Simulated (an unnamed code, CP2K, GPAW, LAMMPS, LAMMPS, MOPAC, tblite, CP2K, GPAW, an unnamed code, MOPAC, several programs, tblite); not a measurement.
**What cheap methods get right for NaI**

NaI is computed with 12 methods, from the cheapest up to r2SCAN.

Method: no spin polarisation, static lattice; gaps from single points on the cell relaxed beforehand with r²SCAN, in LAMMPS, MOPAC, tblite, CP2K, GPAW, the unnamed code (versions at each run).

1 further run of the same task is left out (set aside as unsound or not needed).

**1. The structure to begin with**

The structure is cubic, space group Fm-3m (No. 225). Conventional cell: a = 6.459 Å, b = 6.459 Å, c = 6.459 Å, α = 90.00°, β = 90.00°, γ = 90.00°. Around Na (site symmetry m-3m) lie 6 I at 3.23 Å. I (site symmetry m-3m) is surrounded by 6 Na at 3.23 Å.

Coordinates:

```xyz
2
Lattice="0.0000 3.2296 3.2296 3.2296 0.0000 3.2296 3.2296 3.2296 0.0000" Properties=species:S:1:pos:R:3 pbc="T T T"
Na    0.0000    0.0000    0.0000
I     3.2296    3.2296    3.2296
```

**2. PM6 (semi-empirical, MOPAC 23.2.5)**

The gap of PM6 and PM7 is a difference of Hartree-Fock-like orbital energies, with no screening; it often comes out too large, and it hangs on the parameters.

run.mop reads:

```
PM6 1SCF GRADIENTS AUX(PRECISION=6) THREADS=1
crystal as a cluster of 2x2x2 conventional cells

Na 6.459256 1 0.000000 1 0.000000 1
I 9.688884 1 3.229628 1 3.229628 1
Na 9.688884 1 3.229628 1 0.000000 1
I 0.000000 1 6.459256 1 3.229628 1
Na 9.688884 1 0.000000 1 3.229628 1
I 0.000000 1 3.229628 1 6.459256 1
Na 0.000000 1 0.000000 1 0.000000 1
I 3.229628 1 3.229628 1 3.229628 1
Na 3.229628 1 3.229628 1 0.000000 1
I 6.459256 1 6.459256 1 3.229628 1
Na 6.459256 1 6.459256 1 0.000000 1
I 9.688884 1 9.688884 1 3.229628 1
Na 9.688884 1 9.688884 1 0.000000 1
I 0.000000 1 0.000000 1 3.229628 1
Na 3.229628 1 0.000000 1 3.229628 1
I 6.459256 1 3.229628 1 6.459256 1
Na 6.459256 1 3.229628 1 3.229628 1
I 9.688884 1 6.459256 1 6.459256 1
Na 9.688884 1 6.459256 1 3.229628 1
I 0.000000 1 9.688884 1 6.459256 1
Na 6.459256 1 0.000000 1 6.459256 1
I 9.688884 1 3.229628 1 9.688884 1
Na 9.688884 1 3.229628 1 6.459256 1
I 0.000000 1 6.459256 1 9.688884 1
Na 9.688884 1 0.000000 1 9.688884 1
I 0.000000 1 3.229628 1 0.000000 1
Na 0.000000 1 6.459256 1 0.000000 1
I 3.229628 1 9.688884 1 3.229628 1
Na 3.229628 1 9.688884 1 0.000000 1
I 6.459256 1 0.000000 1 3.229628 1
Na 0.000000 1 3.229628 1 3.229628 1
I 3.229628 1 6.459256 1 6.459256 1
Na 3.229628 1 6.459256 1 3.229628 1
I 6.459256 1 9.688884 1 6.459256 1
Na 6.459256 1 9.688884 1 3.229628 1
I 9.688884 1 0.000000 1 6.459256 1
Na 0.000000 1 0.000000 1 6.459256 1
I 3.229628 1 3.229628 1 9.688884 1
Na 3.229628 1 3.229628 1 6.459256 1
I 6.459256 1 6.459256 1 9.688884 1
Na 6.459256 1 6.459256 1 6.459256 1
I 9.688884 1 9.688884 1 9.688884 1
Na 9.688884 1 9.688884 1 6.459256 1
I 0.000000 1 0.000000 1 9.688884 1
Na 3.229628 1 0.000000 1 9.688884 1
I 6.459256 1 3.229628 1 0.000000 1
Na 6.459256 1 3.229628 1 9.688884 1
I 9.688884 1 6.459256 1 0.000000 1
Na 9.688884 1 6.459256 1 9.688884 1
I 0.000000 1 9.688884 1 0.000000 1
Na 0.000000 1 9.688884 1 3.229628 1
I 3.229628 1 0.000000 1 6.459256 1
Na 0.000000 1 6.459256 1 6.459256 1
I 3.229628 1 9.688884 1 9.688884 1
Na 3.229628 1 9.688884 1 6.459256 1
I 6.459256 1 0.000000 1 9.688884 1
Na 0.000000 1 3.229628 1 9.688884 1
I 3.229628 1 6.459256 1 0.000000 1
Na 3.229628 1 6.459256 1 9.688884 1
I 6.459256 1 9.688884 1 0.000000 1
Na 6.459256 1 9.688884 1 9.688884 1
I 9.688884 1 0.000000 1 0.000000 1
Na 0.000000 1 9.688884 1 9.688884 1
I 3.229628 1 0.000000 1 0.000000 1
Tv 12.918512 1 0.000000 1 0.000000 1
Tv 0.000000 1 12.918512 1 0.000000 1
Tv 0.000000 1 0.000000 1 12.918512 1
```

The run is started by

```console
mopac run.mop
```

What it wrote, shortened:

```text
[...]
           Empirical Formula: Na32 I32  =    64 atoms
[...]
     SCF FIELD WAS ACHIEVED
[...]
                                                       MOPAC v23.2.5 Linux
          FINAL HEAT OF FORMATION =      -2131.95802 KCAL/MOL =   -8920.11237 KJ/MOL
          H.o.F. per unit cell    =        -66.62369 KCAL, for 32 unit cells, unit cell = Na1 I1
          GRADIENT NORM           =        322.11581          =       40.26448 PER ATOM
          IONIZATION POTENTIAL    =          5.970165 EV
          HOMO LUMO ENERGIES (EV) =         -5.970  1.150
          NO. OF FILLED LEVELS    =        128
          MOLECULAR WEIGHT        =       4796.6166         POINT GROUP:  Td
          VOLUME OF UNIT CELL     =       2155.944 CUBIC ANGSTROMS
          DENSITY                 =          3.694 GRAMS/CC
                              A   =         12.919 ANGSTROMS
                              B   =         12.919 ANGSTROMS
                              C   =         12.919 ANGSTROMS
[...]
                             CARTESIAN COORDINATES
   1   Na        6.459256000     0.000000000     0.000000000
   2    I        9.688884000     3.229628000     3.229628000
   3   Na        9.688884000     3.229628000     0.000000000
   4    I        0.000000000     6.459256000     3.229628000
   5   Na        9.688884000     0.000000000     3.229628000
   6    I        0.000000000     3.229628000     6.459256000
   7   Na        0.000000000     0.000000000     0.000000000
   8    I        3.229628000     3.229628000     3.229628000
   9   Na        3.229628000     3.229628000     0.000000000
  10    I        6.459256000     6.459256000     3.229628000
  11   Na        6.459256000     6.459256000     0.000000000
  12    I        9.688884000     9.688884000     3.229628000
  13   Na        9.688884000     9.688884000     0.000000000
[...]
              NET ATOMIC CHARGES AND DIPOLE CONTRIBUTIONS
  ATOM NO.   TYPE          CHARGE      No. of ELECS.   s-Pop       p-Pop       d-Pop
    1         Na           0.550707        0.4493     0.18588     0.26341
    2          I          -0.550587        7.5506     1.82255     5.72752     0.00051
    3         Na           0.550708        0.4493     0.18589     0.26340
    4          I          -0.550664        7.5507     1.82253     5.72762     0.00051
    5         Na           0.550708        0.4493     0.18589     0.26340
    6          I          -0.550664        7.5507     1.82253     5.72762     0.00051
    7         Na           0.550715        0.4493     0.18587     0.26341
    8          I          -0.550664        7.5507     1.82253     5.72762     0.00051
    9         Na           0.550707        0.4493     0.18588     0.26341
   10          I          -0.550747        7.5507     1.82250     5.72773     0.00051
   11         Na           0.550698        0.4493     0.18589     0.26341
   12          I          -0.550664        7.5507     1.82253     5.72762     0.00051
[...]
 * JOB ENDED NORMALLY *
[...]
```

Gap 7.12 eV. The 64 atoms of the cluster fold only a few k-points onto the zone centre, so gap and energy may not be converged in the cluster's size.

**3. GFN1-xTB (tight binding, tblite 0.8.0)**

run.py reads:

```python
import json
from ase import Atoms
from ase.build import make_supercell
from ase.units import Bohr, GPa, Hartree
from tblite.interface import Calculator

atoms = Atoms(['Na', 'I'],
              cell=[[0.0, 3.22962802, 3.22962802], [3.22962802, 0.0, 3.22962802], [3.22962802, 3.22962802, 0.0]],
              scaled_positions=[[0.0, 0.0, 0.0], [0.5, 0.5, 0.5]],
              pbc=True)
cluster = make_supercell(atoms, [[-2, 2, 2], [2, -2, 2], [2, 2, -2]])
calc = Calculator('GFN1-xTB', cluster.numbers, cluster.positions / Bohr, lattice=cluster.cell[:] / Bohr, periodic=cluster.pbc)
calc.set('temperature', 0.02 / Hartree)
calc.set('max-iter', 150)
res = calc.singlepoint()
levels = res.get('orbital-energies') * Hartree
nv = round(res.get('orbital-occupations').sum() / 2)
cells = len(cluster) // len(atoms)
out = {'energy_per_cell': res.get('energy') * Hartree / cells, 'homo': levels[nv - 1], 'lumo': levels[nv],
       'stress': (-res.get('virial') * Hartree / cluster.get_volume() / GPa).tolist(), 'charges': res.get('charges')[:len(atoms)].tolist(), 'electrons': 2 * nv / cells}
json.dump(out, open('results.json', 'w'))
for key, value in out.items():
    print(key, value)
```

The run is started by

```console
python run.py
```

What it wrote:

```text
------------------------------------------------------------
  cycle        total energy    energy error   density error
------------------------------------------------------------
      1     -138.6473203205  -1.3834039E+02   4.4822165E-01
      2     -139.5986751844  -9.5135486E-01   2.6753335E-01
      3     -139.6438192479  -4.5144064E-02   1.4760928E-01
      4     -139.9980300175  -3.5421077E-01   1.0555653E-02
      5     -140.0031772520  -5.1472345E-03   1.5074628E-03
      6     -140.0032266036  -4.9351609E-05   7.8124681E-04
      7     -140.0032558447  -2.9241018E-05   4.7417238E-05
      8     -140.0032559429  -9.8247028E-08   1.4911497E-06
------------------------------------------------------------

energy_per_cell -119.05258256658949
homo -7.629603029622699
lumo -5.59930195034323
stress [[0.25744050664291956, -3.0395828677460097e-14, 7.437342679719719e-15], [-3.038837978696489e-14, 0.2574405066429418, 8.092860856960897e-15], [7.407256279975252e-15, 8.106347072555524e-15, 0.25744050664292034]]
charges [0.30151585663744723, -0.3015353149423581]
electrons 8.0
```

Gap 2.03 eV; pressure 0.3 GPa. The 64 atoms of the cluster fold only a few k-points onto the zone centre, so gap and energy may not be converged in the cluster's size.

Further single points at scaled volumes (the reference cell, shape and fractional coordinates held; logs not shown):

```csv
volume (Å³/atom),"energy (meV/atom, from the lowest)"
29.64,50.2
31.67,13.0
33.69,0.0
35.71,4.8
37.73,22.7
```

A third-order Birch-Murnaghan fit gives V₀ = 34.07 Å³ an atom and B₀ = 22 GPa, with shape and fractional coordinates held.

**4. GFN2-xTB (tight binding, tblite 0.8.0)**

run.py reads:

```python
import json
from ase import Atoms
from ase.build import make_supercell
from ase.units import Bohr, GPa, Hartree
from tblite.interface import Calculator

atoms = Atoms(['Na', 'I'],
              cell=[[0.0, 3.22962802, 3.22962802], [3.22962802, 0.0, 3.22962802], [3.22962802, 3.22962802, 0.0]],
              scaled_positions=[[0.0, 0.0, 0.0], [0.5, 0.5, 0.5]],
              pbc=True)
cluster = make_supercell(atoms, [[-2, 2, 2], [2, -2, 2], [2, 2, -2]])
calc = Calculator('GFN2-xTB', cluster.numbers, cluster.positions / Bohr, lattice=cluster.cell[:] / Bohr, periodic=cluster.pbc)
calc.set('temperature', 0.02 / Hartree)
calc.set('max-iter', 150)
res = calc.singlepoint()
levels = res.get('orbital-energies') * Hartree
nv = round(res.get('orbital-occupations').sum() / 2)
cells = len(cluster) // len(atoms)
out = {'energy_per_cell': res.get('energy') * Hartree / cells, 'homo': levels[nv - 1], 'lumo': levels[nv],
       'stress': (-res.get('virial') * Hartree / cluster.get_volume() / GPa).tolist(), 'charges': res.get('charges')[:len(atoms)].tolist(), 'electrons': 2 * nv / cells}
json.dump(out, open('results.json', 'w'))
for key, value in out.items():
    print(key, value)
```

The run is started by

```console
python run.py
```

What it wrote:

```text
------------------------------------------------------------
  cycle        total energy    energy error   density error
------------------------------------------------------------
      1     -129.5149819263  -1.2965250E+02   3.2638809E-01
      2     -132.4698494731  -2.9548675E+00   1.4183694E-01
      3     -132.9789686794  -5.0911921E-01   6.4651707E-02
      4     -133.2065423021  -2.2757362E-01   4.7108969E-02
      5     -133.3104579561  -1.0391565E-01   1.1439377E-02
      6     -133.3165875256  -6.1295695E-03   6.0387303E-03
      7     -133.3187765863  -2.1890607E-03   6.4793375E-04
      8     -133.3188018544  -2.5268042E-05   1.3352532E-05
      9     -133.3188017877   6.6728290E-08   3.5923736E-05
     10     -133.3188018576  -6.9913369E-08   1.0282645E-05
------------------------------------------------------------

energy_per_cell -113.36841817663473
homo -11.513822044975852
lumo -2.7620223585518944
stress [[2.8781545269883018, 1.3915200816345141e-12, 4.750201660197291e-13], [1.3915158389458892e-12, 2.878154526988291, 1.8200491444640684e-13], [4.750121461232054e-13, 1.8199168221996863e-13, 2.8781545269882405]]
charges [0.5384151936080741, -0.5384126193937178]
electrons 8.0
```

Gap 8.75 eV; pressure 2.9 GPa. The 64 atoms of the cluster fold only a few k-points onto the zone centre, so gap and energy may not be converged in the cluster's size.

Further single points at scaled volumes (the reference cell, shape and fractional coordinates held; logs not shown):

```csv
volume (Å³/atom),"energy (meV/atom, from the lowest)"
29.64,157.9
31.67,89.5
33.69,43.8
35.71,15.3
37.73,0.0
```

The lowest point lies at the end of the range, so no fit is made.

**5. PBE/DZVP (small basis, CP2K 2026.2)**

A small atomic basis brings errors of its own in gap and pressure, and the grid adds noise to the pressure.

run.inp reads:

```
&GLOBAL
 PROJECT run
 RUN_TYPE ENERGY_FORCE
 PRINT_LEVEL LOW
&END GLOBAL
&FORCE_EVAL
 METHOD QS
 STRESS_TENSOR ANALYTICAL
 &DFT
  BASIS_SET_FILE_NAME BASIS_MOLOPT
  POTENTIAL_FILE_NAME GTH_POTENTIALS
  &QS
   EXTRAPOLATION USE_GUESS
  &END QS
  &MGRID
   CUTOFF 700
   REL_CUTOFF 50
  &END MGRID
  &XC
   &XC_FUNCTIONAL PBE
   &END XC_FUNCTIONAL
  &END XC
  &KPOINTS
   SCHEME MONKHORST-PACK 5 5 5
   SYMMETRY F
   FULL_GRID F
  &END KPOINTS
  &SCF
   ADDED_MOS 8
   EPS_SCF 1e-6
   MAX_SCF 80
   &DIAGONALIZATION
   &END DIAGONALIZATION
   &MIXING
    METHOD BROYDEN_MIXING
    ALPHA 0.3
   &END MIXING
   &SMEAR
    METHOD FERMI_DIRAC
    ELECTRONIC_TEMPERATURE [K] 232
   &END SMEAR
   &PRINT
    &ITERATION_INFO
    &END ITERATION_INFO
   &END PRINT
  &END SCF
  &PRINT
   &BAND_STRUCTURE
    FILE_NAME bands.bs
    ADDED_MOS 6
    &KPOINT_SET
     UNITS B_VECTOR
     SPECIAL_POINT 0.00000000 0.00000000 0.00000000
     NPOINTS 0
    &END KPOINT_SET
    &KPOINT_SET
     UNITS B_VECTOR
     SPECIAL_POINT 0.50000000 0.00000000 0.50000000
     NPOINTS 0
    &END KPOINT_SET
    &KPOINT_SET
     UNITS B_VECTOR
     SPECIAL_POINT 0.62500000 0.25000000 0.62500000
     NPOINTS 0
    &END KPOINT_SET
    &KPOINT_SET
     UNITS B_VECTOR
     SPECIAL_POINT 0.37500000 0.37500000 0.75000000
     NPOINTS 0
    &END KPOINT_SET
    &KPOINT_SET
     UNITS B_VECTOR
     SPECIAL_POINT 0.50000000 0.50000000 0.50000000
     NPOINTS 0
    &END KPOINT_SET
    &KPOINT_SET
     UNITS B_VECTOR
     SPECIAL_POINT 0.50000000 0.25000000 0.75000000
     NPOINTS 0
    &END KPOINT_SET
    &KPOINT_SET
     UNITS B_VECTOR
     SPECIAL_POINT 0.25000000 0.00000000 0.00000000
     NPOINTS 0
    &END KPOINT_SET
    &KPOINT_SET
     UNITS B_VECTOR
     SPECIAL_POINT 0.00000000 0.25000000 0.00000000
     NPOINTS 0
    &END KPOINT_SET
    &KPOINT_SET
     UNITS B_VECTOR
     SPECIAL_POINT 0.00000000 0.00000000 0.25000000
     NPOINTS 0
    &END KPOINT_SET
    &KPOINT_SET
     UNITS B_VECTOR
     SPECIAL_POINT 0.25000000 0.25000000 0.00000000
     NPOINTS 0
    &END KPOINT_SET
    &KPOINT_SET
     UNITS B_VECTOR
     SPECIAL_POINT 0.25000000 0.00000000 0.25000000
     NPOINTS 0
    &END KPOINT_SET
    &KPOINT_SET
     UNITS B_VECTOR
     SPECIAL_POINT 0.00000000 0.25000000 0.25000000
     NPOINTS 0
    &END KPOINT_SET
    &KPOINT_SET
     UNITS B_VECTOR
     SPECIAL_POINT 0.25000000 0.25000000 0.25000000
     NPOINTS 0
    &END KPOINT_SET
   &END BAND_STRUCTURE
  &END PRINT
 &END DFT
 &SUBSYS
  &CELL
   A 4.56738375 0.00000000 0.00000000
   B 2.28369187 3.95547036 0.00000000
   C 2.28369187 1.31849012 3.72925321
  &END CELL
  &COORD
   SCALED
   Na 0.00000000 -0.00000000 -0.00000000
   I 0.50000000 0.50000000 0.50000000
  &END COORD
  &KIND Na
   BASIS_SET DZVP-MOLOPT-SR-GTH
   POTENTIAL GTH-PBE
  &END KIND
  &KIND I
   BASIS_SET DZVP-MOLOPT-SR-GTH
   POTENTIAL GTH-PBE
  &END KIND
 &END SUBSYS
 &PRINT
  &STRESS_TENSOR
  &END STRESS_TENSOR
  &FORCES
  &END FORCES
 &END PRINT
&END FORCE_EVAL
```

The run is started by

```console
cp2k.psmp -i run.inp
```

What it wrote, shortened:

```text
[...]
 CP2K| version string:                                       CP2K version 2026.2
[...]
                             - Atoms:                                          2
[...]
                             - Spherical basis functions:                     22
[...]
 Number of electrons:                                                         16
[...]
     1 NoMix/Diag. 0.30E+00     0.95056728       -59.3830961548 -5.94E+01
[...]
    11 Broy./Diag. 0.30E+00     0.00000023       -59.3838396083  6.23E-07
  *** SCF run converged in    11 steps ***
[...]
  Overlap energy of the core charge distribution:               0.00000000000000
  Self energy of the core charge distribution:               -151.62595057845951
  Core Hamiltonian energy:                                     39.27185305347452
  Hartree energy:                                              62.45972927577719
  Exchange-correlation energy:                                 -9.48947135906494
  Electronic entropic energy:                                  -0.00000000000000
  Fermi energy:                                                 0.09057760322677
  Total energy:                                               -59.38383960827272
  Total energy (extrapolated to T->0):                        -59.38383960827272
[...]
 ENERGY| Total FORCE_EVAL ( QS ) energy [hartree]            -59.383838737893186
 FORCES| Atomic forces [hartree/bohr]
 FORCES|   Atom     x               y               z               |f|
 FORCES|      1  9.80526218E-14  4.01511949E-14  2.58359906E-14   1.09059312E-13
 FORCES|      2 -3.16426109E-14 -1.79786299E-14 -1.91948908E-14   4.11452280E-14
 FORCES| Sum     6.64100109E-14  2.21725650E-14  6.64109977E-15
 FORCES| Total atomic force                                       7.03279204E-14
 STRESS| Analytical stress tensor [bar]
 STRESS|                        x                   y                   z
 STRESS|      x        6.79608496973E+03   6.74115124909E+02   4.76671349182E+02
 STRESS|      y        6.74115124909E+02   6.01766781825E+03   2.75241979481E+02
 STRESS|      z        4.76671349182E+02   2.75241979481E+02   5.82293934265E+03
 STRESS| 1/3 Trace                                             6.21223071021E+03
 STRESS| Determinant                                           2.33786910995E+11
[...]
```

Gap 3.61 eV; pressure 0.6 GPa.

Further single points at scaled volumes (the reference cell, shape and fractional coordinates held; logs not shown):

```csv
volume (Å³/atom),"energy (meV/atom, from the lowest)"
29.64,53.4
31.67,17.1
33.69,1.4
35.71,0.0
37.73,9.0
```

A third-order Birch-Murnaghan fit gives V₀ = 34.89 Å³ an atom and B₀ = 16 GPa, with shape and fractional coordinates held.

**6. GLLB-SC (model potential, GPAW 26.7.0)**

GLLB-SC adds a derivative discontinuity to the Kohn-Sham gap; it has no energy to relax with.

run.py reads:

```python
import json
from ase import Atoms
from gpaw import GPAW, PW, FermiDirac

atoms = Atoms(['Na', 'I'],
              cell=[[0.0, 3.22962802, 3.22962802], [3.22962802, 0.0, 3.22962802], [3.22962802, 3.22962802, 0.0]],
              scaled_positions=[[0.0, 0.0, 0.0], [0.5, 0.5, 0.5]],
              pbc=True)
calc = GPAW(mode=PW(400), xc='GLLBSC', kpts={'size': (4, 4, 4), 'gamma': True},
            occupations=FermiDirac(0.02), maxiter=100, legacy_gpaw=True, txt='gpaw.txt')
atoms.calc = calc
res = {'energy': atoms.get_potential_energy(force_consistent=True)}
res['electrons'] = calc.get_number_of_electrons()
res['k'] = calc.get_ibz_k_points().tolist()
res['levels'] = [calc.get_eigenvalues(kpt=i).tolist() for i in range(len(res['k']))]
points = [[0.0, 0.0, 0.0], [0.5, 0.0, 0.5], [0.625, 0.25, 0.625], [0.375, 0.375, 0.75], [0.5, 0.5, 0.5], [0.5, 0.25, 0.75]]
bands = calc.fixed_density(kpts=points, symmetry='off', nbands=round(res['electrons']) // 2 + 6, convergence={'bands': -2}, txt='bands.txt')
res['points'] = [bands.get_eigenvalues(kpt=i).tolist() for i in range(len(points))]
homo, lumo = bands.get_homo_lumo()
potential = calc.hamiltonian.xc.response.calculate_discontinuity_potential(homo, lumo)
res['discontinuity'] = bands.hamiltonian.xc.response.calculate_discontinuity(potential)
json.dump(res, open('results.json', 'w'))
print('free energy (eV):', round(res['energy'], 5))
```

The run is started by

```console
python run.py
```

What it wrote, shortened:

```text
[...]
  mode: {ecut: 400.0,
[...]
    cutoffs:
[...]
  Cutoff energy: 400.000 eV
[...]
  Total Charge: 0.000000
[...]
Number of atoms: 2
[...]
Number of bands in calculation: 11
Number of valence electrons: 14
[...]
iter:   1    -5.925586
[...]
iter:  21    -5.819097c  -7.71c -4.40c
Converged after 21 iterations.
Dipole moment: (-0.000000, -0.000000, -0.000000) |e|*Ang
Energy contributions relative to reference atoms: (reference = -197867.150427)
Kinetic:        +39.802225
Potential:      -38.129209
External:        +0.000000
XC:              -8.023068
Entropy (-ST):   -0.000000
Local:           +0.530955
SIC:             +0.000000
--------------------------
Free energy:     -5.819097
Extrapolated:    -5.819097
GLLBSC response reference energy: -0.94408 eV (from HOMO)
[...]
 Kpt  Band  Eigenvalues  Occupancy
  0     5     -0.94364    2.00000
  0     6     -0.94364    2.00000
  0     7      3.61625    0.00000
  0     8      9.85331    0.00000
  1     5     -1.33620    2.00000
  1     6     -1.33620    2.00000
  1     7      5.21770    0.00000
  1     8      5.64538    0.00000
Fermi level: -0.08969
Gap: 4.560 eV
Transition (v -> c):
  (s=0, k=0, n=6, [0.00, 0.00, 0.00]) -> (s=0, k=0, n=7, [0.00, 0.00, 0.00])
No difference between direct/indirect transitions
free energy (eV): -5.8191
```

Run time: 11 s. Hardware: 1 thread of Arm Neoverse V2, shared host; peak memory 0.15 GiB.

Kohn-Sham gap 4.56 eV; with the derivative discontinuity of 2.15 eV the gap is 6.71 eV.

[end of part 1 of 2]
